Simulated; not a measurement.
# Al2Te3: a trial structure relaxed

Where does Al2Te3 go from the start given, structure listed in a database for this formula (Cc, No. 9)?

Method: DFT r2SCAN, scalar-relativistic, plane waves, PAW.

## Step 1: The starting structure

Symmetry: Cc, No. 9, monoclinic system. The conventional cell has a = 12.839 Å, b = 7.353 Å, c = 8.059 Å, α = 90.00°, β = 120.57°, γ = 90.00°. Al (site symmetry 1) has 4 Te at 2.55 to 2.68 Å as nearest neighbours. Around Al (site symmetry 1) lie 4 Te at 2.55 to 2.69 Å. Te (site symmetry 1) is surrounded by 3 Al at 2.67 to 2.69 Å. Te (site symmetry 1) is surrounded by 3 Al at 2.66 to 2.68 Å. Around Te (site symmetry 1) lie 2 Al at 2.55 Å.

Coordinates:

```cif
data_structure
_symmetry_space_group_name_H-M 'P 1'
_symmetry_Int_Tables_number 1
_cell_length_a 7.3978
_cell_length_b 7.3978
_cell_length_c 8.0586
_cell_angle_alpha 116.190
_cell_angle_beta 116.190
_cell_angle_gamma 59.596
_cell_volume 327.51
loop_
_atom_site_label
_atom_site_type_symbol
_atom_site_fract_x
_atom_site_fract_y
_atom_site_fract_z
_atom_site_occupancy
Al1 Al 0.98612 0.17824 0.50411 1
Al2 Al 0.67804 0.80894 0.49492 1
Al3 Al 0.17824 0.98612 0.00411 1
Al4 Al 0.80894 0.67804 0.99492 1
Te1 Te 0.13235 0.29933 0.88808 1
Te2 Te 0.78197 0.97788 0.87897 1
Te3 Te 0.45103 0.62271 0.85897 1
Te4 Te 0.29933 0.13235 0.38808 1
Te5 Te 0.97788 0.78197 0.37897 1
Te6 Te 0.62271 0.45103 0.35897 1
```

## Step 2: A first look at the start

File input.yaml:

```yaml
crystal:
  lattice:
    - [6.4197059096, -3.67633044, 0.0]
    - [6.4197059096, 3.67633044, 0.0]
    - [-4.0985960861, 0.0, 6.9384249777]
  atoms:
    - { symbol: Al, position: [0.98612463, 0.17824044, 0.50410638] }
    - { symbol: Al, position: [0.67803628, 0.80893535, 0.49492463] }
    - { symbol: Al, position: [0.17824044, 0.98612463, 0.00410638] }
    - { symbol: Al, position: [0.80893535, 0.67803628, 0.99492463] }
    - { symbol: Te, position: [0.13234635, 0.29932794, 0.88807882] }
    - { symbol: Te, position: [0.78197316, 0.97787546, 0.87897262] }
    - { symbol: Te, position: [0.45103072, 0.62270567, 0.85896755] }
    - { symbol: Te, position: [0.29932794, 0.13234635, 0.38807882] }
    - { symbol: Te, position: [0.97787546, 0.78197316, 0.37897262] }
    - { symbol: Te, position: [0.62270567, 0.45103072, 0.35896755] }
basis:
  ecutwfc: 500
kpoints:
  mp_grid: { grid: [4, 4, 4] }
hamiltonian:
  xc: r2scan
scf:
  occupations: { method: gaussian, width: 0.1 }
  lower_state_search: "off"
output:
  forces: true
  stress: true
  eigenvalues: true
```

Launch:

```
> dft run input.yaml --threads 4 --pin off --max-ram 8192MiB --backend cpu --events-out ev --progress --plain --runs-dir out
```

Output, cut to the lines that bear on the results:

```text
Warning: RAYON_NUM_THREADS=4 ignored (pool sized by the plan → 4); use --threads N
[...]
Pseudopotentials: kind: paw
Pseudopotential: Al, paw, valence charge 3, recommended cutoff 500 eV (meta_gga), Al.paw
Pseudopotential: Te, paw, valence charge 16, recommended cutoff 500 eV (meta_gga), Te.paw
Functional definition: r2SCAN
[...]
Crystal: 10 atoms, lattice volume = 327.507 Å³
Basis set: ecut = 500 eV, 8323 PW (Γ), exchange–correlation on 216×216×240 points (64 copies of the dense FFT grid, shifted against one another)
Bands: 65, of which v1, the nominal top of the filled ones, is band 54 counted from 1 (53 counted from 0)
Symmetry: 2 space group operations
[...]
E sigma→0 (E₀):  -44136.051066 eV
Fermi energy:    6.694842 eV
[...]
--- Forces (eV/Å), atoms counted from 1 ---
  atom   1  Al    -0.00496869    -0.00957621    -0.00905764
  atom   2  Al    -0.01330121    -0.00027892    -0.00385566
  atom   3  Al    -0.00496869     0.00957621    -0.00905764
  atom   4  Al    -0.01330121     0.00027892    -0.00385566
  atom   5  Te     0.01393546    -0.00563148     0.00999535
  atom   6  Te     0.01173798     0.00196598     0.01149060
  atom   7  Te    -0.00744465     0.01183269    -0.00859994
  atom   8  Te     0.01393546     0.00563148     0.00999535
[...]
--- Stress (GPa, compression-positive) ---
        0.035451      -0.000000       0.013149
       -0.000000       0.012821      -0.000000
        0.013155      -0.000000      -0.038155
  P = ⅓ Tr σ = 0.0034 GPa (0.034 kbar)
--- Band table (eV; the first three rows and the last of 24) ---
[...]
```

Run time: 30 s. Hardware: 4 threads of Arm Neoverse V1, shared host; peak memory 1.6 GiB.

The probe gives pressure 0.0 GPa, largest force 0.02 eV/Å, gap on this mesh 1.85 eV. By this gap the next run takes a mesh of 6×6×4 and a smearing of 0.02 eV.

[end of part 1 of 3]
